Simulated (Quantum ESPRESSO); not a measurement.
TePb2S, 4 atoms in the cell. Symmetry: R-3m, No. 166, trigonal system. Conventional cell: a = 4.444 Å, b = 4.444 Å, c = 21.780 Å, α = 90.00°, β = 90.00°, γ = 120.00°. Pb (site symmetry 3m) has 3 S at 3.04 Å and 3 Te at 3.25 Å as nearest neighbours. Te (site symmetry -3m) is surrounded by 6 Pb at 3.25 Å. S (site symmetry -3m) is surrounded by 6 Pb at 3.04 Å. The cell comes from a database or a generator and needn't be the stable form of this composition.

| Property | Result |
| --- | --- |
| Program | Quantum ESPRESSO 7.5 |
| Task | single point |
| Functional | PBE |
| Potentials or basis | SSSP 1.3 efficiency PBE |
| Cutoff | 748 eV |
| Density cutoff | 5987 eV |
| k mesh | 7 × 7 × 7 |
| Occupations | fermi-dirac, width 0.05 eV |
| Spin | no spin polarisation |
| Mixing beta | 0.5 |
| Most SCF iterations | 120 |
| SCF threshold | 8e-10 Ry |

Potentials or basis: SSSP 1.3 efficiency PBE.

Run with:

```sh
$ OMP_NUM_THREADS=1 mpirun -n 2 pw.x -nk 2 -in pw.in > pw.out
$ OMP_NUM_THREADS=1 mpirun -n 1 pp.x -in pp_density.in > pp_density.out
$ OMP_NUM_THREADS=1 mpirun -n 1 pp.x -in pp_potential.in > pp_potential.out
```

Hardware: 2 MPI ranks on AMD EPYC 9R45 96-Core Processor (Zen 5), on a shared host.

Task: How long does it take, and how much memory?

Result: Wall time 82 s on 2 MPI ranks on AMD EPYC 9R45 96-Core Processor (Zen 5) (shared host), peak memory 0.84 GiB a rank. Counts: scf iterations 11, k pools 2, bands 28, k points 44, g dense 130597.
